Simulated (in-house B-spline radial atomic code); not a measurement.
# Se⁶⁺: ionisation energy by several methods

How far do functionals differ on the ionisation energy of Se⁶⁺? Each run solves Se⁶⁺ and then the next ion ([Ar] 3d9).

The numbers are computed with in-house B-spline radial atomic code version 1 (Dirac-Coulomb, several functionals, exact exchange averaged over the configuration; spherical all-electron atom at the radial basis limit), except any that are marked as measured or tabulated.

**What was measured.**

From NIST Atomic Spectra Database: ionisation energy of Se⁶⁺ 155.327 eV.

The results are compared with them further down.

**1. The system**

- element: selenium (Z = 34)
- charge: +6
- electrons: 28
- configuration: [Ar] 3d10
- nucleus: Fermi, rms radius 4.140 fm

The outer shells:

[Ar] 3d10
```
[Ar] core
3d [↑↓][↑↓][↑↓][↑↓][↑↓]
```

**2. B97-1, a global hybrid**

The run's settings:

```ini
Z = 34
electrons = 28.0
configuration = [Ar] 3d10
hamiltonian = dirac
method = b97_1
spin_polarised = False
nucleus = fermi
rms_radius = 4.14
mass_number = 80
atomic_mass = 79.916521761
speed_of_light = 137.035999084
exact_exchange = averaged over the configuration
```

On the command line:

```
$ python run_scf.py task.json out
```

One command runs all members of the session, one after another, from task.json.

Results of the run (chosen fields of its result record, rounded):

```text
{
  "status": "converged",
  "scf [iteration, energy, orbital gradient]": [
    [1, -2401.78111742, 0.889],
    [2, -2410.43405178, 0.876],
    [3, -2420.55340679, 0.159],
    [4, -2420.92274481, 0.0262],
    [5, -2420.92789175, 0.0121],
    [6, -2420.9296378, 0.00472],
    [7, -2420.93000867, 6.51e-05],
    [8, -2420.93000874, 2.11e-06],
    [9, -2420.93000874, 9.37e-09]
  ],
  "energy [hartree]": {"total": -2420.93000874, "kinetic": 2478.86539794, "nuclear": -5753.14779066, "coulomb": 939.204508788, "exact_exchange": -17.7217818575, "xc": -68.130342958},
  "breit [hartree]": {"gaunt": 1.291118, "retardation": -0.1222251, "frequency_dependence": -0.005203933},
  "qed [hartree]": {"self_energy": 0.8654922, "uehling": -0.08596273, "wichmann_kroll": 0.0008739498},
  "recoil [hartree]": 0.01214503,
  "total_with_corrections [hartree]": -2418.97377184,
  "orbitals [hartree, bohr; first row names the columns]": [
    ["name", "occ", "eps", "<r>", "<r^2>", "<1/r>", "r_max", "density_at_nucleus", "small_component", "breit_shift", "self_energy", "hyperfine_A/g_I (MHz)"],
    ["1s1/2", 2.0, -464.57617, 0.044077, 0.0026157, 34.563, 0.028797, 17388.0, 0.015175, 0.72124, 0.37914, 10612000.0],
    ["2s1/2", 2.0, -63.002618, 0.19554, 0.04515, 7.6911, 0.16447, 1785.6, 0.0029845, 0.074983, 0.041596, 1074800.0],
    ["2p1/2", 2.0, -56.811704, 0.16849, 0.034857, 7.6496, 0.12959, 17.954, 0.0029714, 0.11616, -0.00070785, 329390.0],
    ["2p3/2", 4.0, -55.273246, 0.17228, 0.036311, 7.4138, 0.13273, "-", 0.0029054, 0.08641, 0.0024985, 59074.0],
    ["3s1/2", 2.0, -11.338256, 0.57206, 0.37638, 2.5045, 0.50222, 282.58, 0.00070852, 0.012064, 0.006776, 169800.0],
    ["3p1/2", 2.0, -9.2081629, 0.57941, 0.39306, 2.3864, 0.49467, 2.8808, 0.00065856, 0.016681, -1.4562e-05, 47173.0],
    ["3p3/2", 4.0, -8.9877773, 0.58946, 0.40658, 2.331, 0.5032, "-", 0.00064134, 0.012234, 0.00043658, 8412.1],
    ["3d3/2", 4.0, -5.3070963, 0.61078, 0.45922, 2.0728, 0.44949, "-", 0.00052666, 0.0071361, -4.7347e-05, 3155.8],
    ["3d5/2", 6.0, -5.2727174, 0.61456, 0.46476, 2.0585, 0.45223, "-", 0.00052176, 0.0054032, 5.9476e-05, 1325.6]
  ],
  "sum_r [bohr^k]": {"-1": 169.2107, "1": 12.29658, "2": 8.101195},
  "density_at_nucleus [bohr^-3]": 38954.96,
  "radius_at_0.001 [bohr]": 2.017,
  "radius_enclosing_fraction [bohr]": {"0.5": 0.4034, "0.9": 0.8519, "0.99": 1.346},
  "slater [hartree]": {
    "F0(3p1/2,3p1/2)": 1.5576,
    "F0(3p1/2,3p3/2)": 1.544,
    "G2(3p1/2,3p3/2)": 0.77287,
    "F0(3p1/2,3d3/2)": 1.5213,
    "G1(3p1/2,3d3/2)": 0.88813,
    "F0(3p1/2,3d5/2)": 1.5166,
    "G3(3p1/2,3d5/2)": 0.54789,
    "F0(3p3/2,3p3/2)": 1.5308,
    "F2(3p3/2,3p3/2)": 0.76789,
    "F0(3p3/2,3d3/2)": 1.5079,
    "F2(3p3/2,3d3/2)": 0.72377,
    "G1(3p3/2,3d3/2)": 0.87473,
    "G3(3p3/2,3d3/2)": 0.54204,
    "F0(3p3/2,3d5/2)": 1.5034,
    "F2(3p3/2,3d5/2)": 0.72236,
    "G1(3p3/2,3d5/2)": 0.87445,
    "G3(3p3/2,3d5/2)": 0.54176,
    "F0(3d3/2,3d3/2)": 1.4998,
    "F2(3d3/2,3d3/2)": 0.71719,
    "F0(3d3/2,3d5/2)": 1.4951,
    "F2(3d3/2,3d5/2)": 0.71518,
    "G2(3d3/2,3d5/2)": 0.71383,
    "G4(3d3/2,3d5/2)": 0.44893,
    "F0(3d5/2,3d5/2)": 1.4905,
    "F2(3d5/2,3d5/2)": 0.71322,
    "F4(3d5/2,3d5/2)": 0.44854
  },
  "ionisation_energy [hartree]": 5.71539854,
  "ionisation_energy_with_corrections [hartree]": 5.71521083
}
```

Wall time 2.4 s (1 thread, shared host).

The run also solves the next ion with the same method; the record keeps the difference, ionisation_energy. radius_at_0.001 is where the density falls to 0.001 electrons per bohr³.

Radial density 4πr²n(r) and radial functions P(r) = rR(r):

| r (bohr) | 4πr²n | 3p3/2 | 3d5/2 |
| --- | --- | --- | --- |
| 0.00283 | 2.649 | 0.0035 | 0.0000 |
| 0.00401 | 4.803 | 0.0069 | 0.0000 |
| 0.00569 | 8.440 | 0.0134 | 0.0001 |
| 0.00807 | 14.13 | 0.0258 | 0.0003 |
| 0.0114 | 22.03 | 0.0484 | 0.0008 |
| 0.0162 | 31.51 | 0.0896 | 0.0022 |
| 0.0230 | 39.57 | 0.1601 | 0.0058 |
| 0.0326 | 42.11 | 0.2717 | 0.0149 |
| 0.0462 | 38.04 | 0.4299 | 0.0366 |
| 0.0655 | 34.34 | 0.6143 | 0.0855 |
| 0.0929 | 40.39 | 0.7488 | 0.1863 |
| 0.132 | 49.28 | 0.6861 | 0.3705 |
| 0.187 | 42.11 | 0.2759 | 0.6492 |
| 0.265 | 27.67 | -0.4611 | 0.9781 |
| 0.375 | 29.54 | -1.1774 | 1.2246 |
| 0.532 | 31.61 | -1.4035 | 1.2336 |
| 0.755 | 17.81 | -1.0350 | 0.9694 |
| 1.07 | 4.834 | -0.4731 | 0.5677 |
| 1.52 | 0.5861 | -0.1191 | 0.2232 |
| 2.15 | 0.02605 | -0.0138 | 0.0504 |

On the record's full grid the radial density has clear maxima near r = 0.033, 0.13, 0.45 bohr.

**3. PBE0, a global hybrid**

Changes to the settings of step 2:

```diff
@@ -4,3 +4,3 @@
 hamiltonian = dirac
-method = b97_1
+method = pbe0
 spin_polarised = False
```

From the record:

```text
{
  "status": "converged",
  "iterations": 9,
  "energy [hartree]": {"total": -2420.7548241, "kinetic": 2478.82872737, "nuclear": -5753.01287431, "coulomb": 939.106204369, "exact_exchange": -21.0981155744, "xc": -64.5787659519},
  "breit [hartree]": {"gaunt": 1.291107, "retardation": -0.1221999, "frequency_dependence": -0.005211321},
  "qed [hartree]": {"self_energy": 0.8655727, "uehling": -0.08597068, "wichmann_kroll": 0.0008740332},
  "recoil [hartree]": 0.01214597,
  "total_with_corrections [hartree]": -2418.79850608,
  "orbitals [hartree, bohr; first row names the columns]": [
    ["name", "occ", "eps", "<r>"],
    ["1s1/2", 2.0, -464.96513, 0.044075],
    ["2s1/2", 2.0, -63.12983, 0.19548],
    ["2p1/2", 2.0, -56.919312, 0.16846],
    ["2p3/2", 4.0, -55.379588, 0.17224],
    ["3s1/2", 2.0, -11.403838, 0.57182],
    ["3p1/2", 2.0, -9.261032, 0.57928],
    ["3p3/2", 4.0, -9.0403864, 0.58927],
    ["3d3/2", 4.0, -5.3356819, 0.61101],
    ["3d5/2", 6.0, -5.3013118, 0.61479]
  ],
  "sum_r [bohr^k]": {"-1": 169.2068, "1": 12.29711, "2": 8.100386},
  "ionisation_energy [hartree]": 5.7149608,
  "ionisation_energy_with_corrections [hartree]": 5.71477424
}
```

It took 2.4 s on 1 thread, shared host.

**4. BHandHLYP, a global hybrid**

Changes to the settings of step 3:

```diff
@@ -4,3 +4,3 @@
 hamiltonian = dirac
-method = pbe0
+method = bhandhlyp
 spin_polarised = False
```

From the record:

```text
{
  "status": "converged",
  "iterations": 9,
  "energy [hartree]": {"total": -2421.00640117, "kinetic": 2479.06941365, "nuclear": -5753.40206024, "coulomb": 939.271377028, "exact_exchange": -42.2066930036, "xc": -43.7384386034},
  "breit [hartree]": {"gaunt": 1.291075, "retardation": -0.1221481, "frequency_dependence": -0.005251952},
  "qed [hartree]": {"self_energy": 0.8654578, "uehling": -0.08595792, "wichmann_kroll": 0.0008739359},
  "recoil [hartree]": 0.01215066,
  "total_with_corrections [hartree]": -2419.05020208,
  "orbitals [hartree, bohr; first row names the columns]": [
    ["name", "occ", "eps", "<r>"],
    ["1s1/2", 2.0, -467.28241, 0.04407],
    ["2s1/2", 2.0, -63.978374, 0.19533],
    ["2p1/2", 2.0, -57.631026, 0.16846],
    ["2p3/2", 4.0, -56.086804, 0.17223],
    ["3s1/2", 2.0, -11.742355, 0.57148],
    ["3p1/2", 2.0, -9.5402725, 0.57914],
    ["3p3/2", 4.0, -9.3161348, 0.58899],
    ["3d3/2", 4.0, -5.5072637, 0.61072],
    ["3d5/2", 6.0, -5.4723115, 0.61455]
  ],
  "sum_r [bohr^k]": {"-1": 169.2182, "1": 12.29202, "2": 8.090358},
  "ionisation_energy [hartree]": 5.70498635,
  "ionisation_energy_with_corrections [hartree]": 5.70481386
}
```

Wall time 2.9 s (1 thread, shared host).

**5. LC-ωPBE, a range-separated hybrid**

Changes to the settings of step 4:

```diff
@@ -4,3 +4,3 @@
 hamiltonian = dirac
-method = bhandhlyp
+method = lc_wpbe
 spin_polarised = False
```

From the record:

```text
{
  "status": "converged",
  "iterations": 9,
  "energy [hartree]": {"total": -2420.74004846, "kinetic": 2478.8108472, "nuclear": -5752.52548419, "coulomb": 938.603919361, "exact_exchange": -6.23112186646, "xc": -79.3982089637},
  "breit [hartree]": {"gaunt": 1.291409, "retardation": -0.1222618, "frequency_dependence": -0.005172939},
  "qed [hartree]": {"self_energy": 0.8660371, "uehling": -0.08601916, "wichmann_kroll": 0.0008744763},
  "recoil [hartree]": 0.01214365,
  "total_with_corrections [hartree]": -2418.78303852,
  "orbitals [hartree, bohr; first row names the columns]": [
    ["name", "occ", "eps", "<r>"],
    ["1s1/2", 2.0, -462.96507, 0.044075],
    ["2s1/2", 2.0, -62.516607, 0.19559],
    ["2p1/2", 2.0, -56.43876, 0.16844],
    ["2p3/2", 4.0, -54.903049, 0.17224],
    ["3s1/2", 2.0, -11.286965, 0.57228],
    ["3p1/2", 2.0, -9.2013781, 0.57974],
    ["3p3/2", 4.0, -8.9841081, 0.58991],
    ["3d3/2", 4.0, -5.374189, 0.6122],
    ["3d5/2", 6.0, -5.3403845, 0.61598]
  ],
  "sum_r [bohr^k]": {"-1": 169.1924, "1": 12.31354, "2": 8.134016},
  "ionisation_energy [hartree]": 5.71929645,
  "ionisation_energy_with_corrections [hartree]": 5.71909458
}
```

Run time: 3.8 s. Hardware: 1 thread, shared host.

**6. The ladder**

| method | rung | total energy (hartree) | ΔSCF (eV) | with Breit, QED, recoil (eV) | −ε highest (eV) | corrected ΔSCF less tabulated (eV) |
| --- | --- | --- | --- | --- | --- | --- |
| B97-1 | global hybrid | -2420.9300 | 155.52 | 155.52 | 143.48 (3d5/2) | +0.19 |
| PBE0 | global hybrid | -2420.7548 | 155.51 | 155.51 | 144.26 (3d5/2) | +0.18 |
| BHandHLYP | global hybrid | -2421.0064 | 155.24 | 155.24 | 148.91 (3d5/2) | -0.09 |
| LC-ωPBE | range-separated hybrid | -2420.7400 | 155.63 | 155.62 | 145.32 (3d5/2) | +0.30 |

What this shows: Against the tabulated ionisation energy, 155.327 ± 0.012 eV (measured; NIST Atomic Spectra Database), the best here is BHandHLYP (-0.09 eV) and the worst LC-ωPBE (+0.30 eV, or 0.19 %). Open shells are averaged (over orientations, and over spins where the run is restricted), while tables refer to the lowest levels.

What each method cost (CPU seconds, one thread, shared host; runs marked * also made radial tables):

| method | CPU time | miss (eV) |
| --- | --- | --- |
| PBE0* | 2.4 s | +0.18 |
| B97-1* | 2.4 s | +0.19 |
| BHandHLYP | 2.9 s | -0.09 |
| LC-ωPBE | 3.8 s | +0.30 |
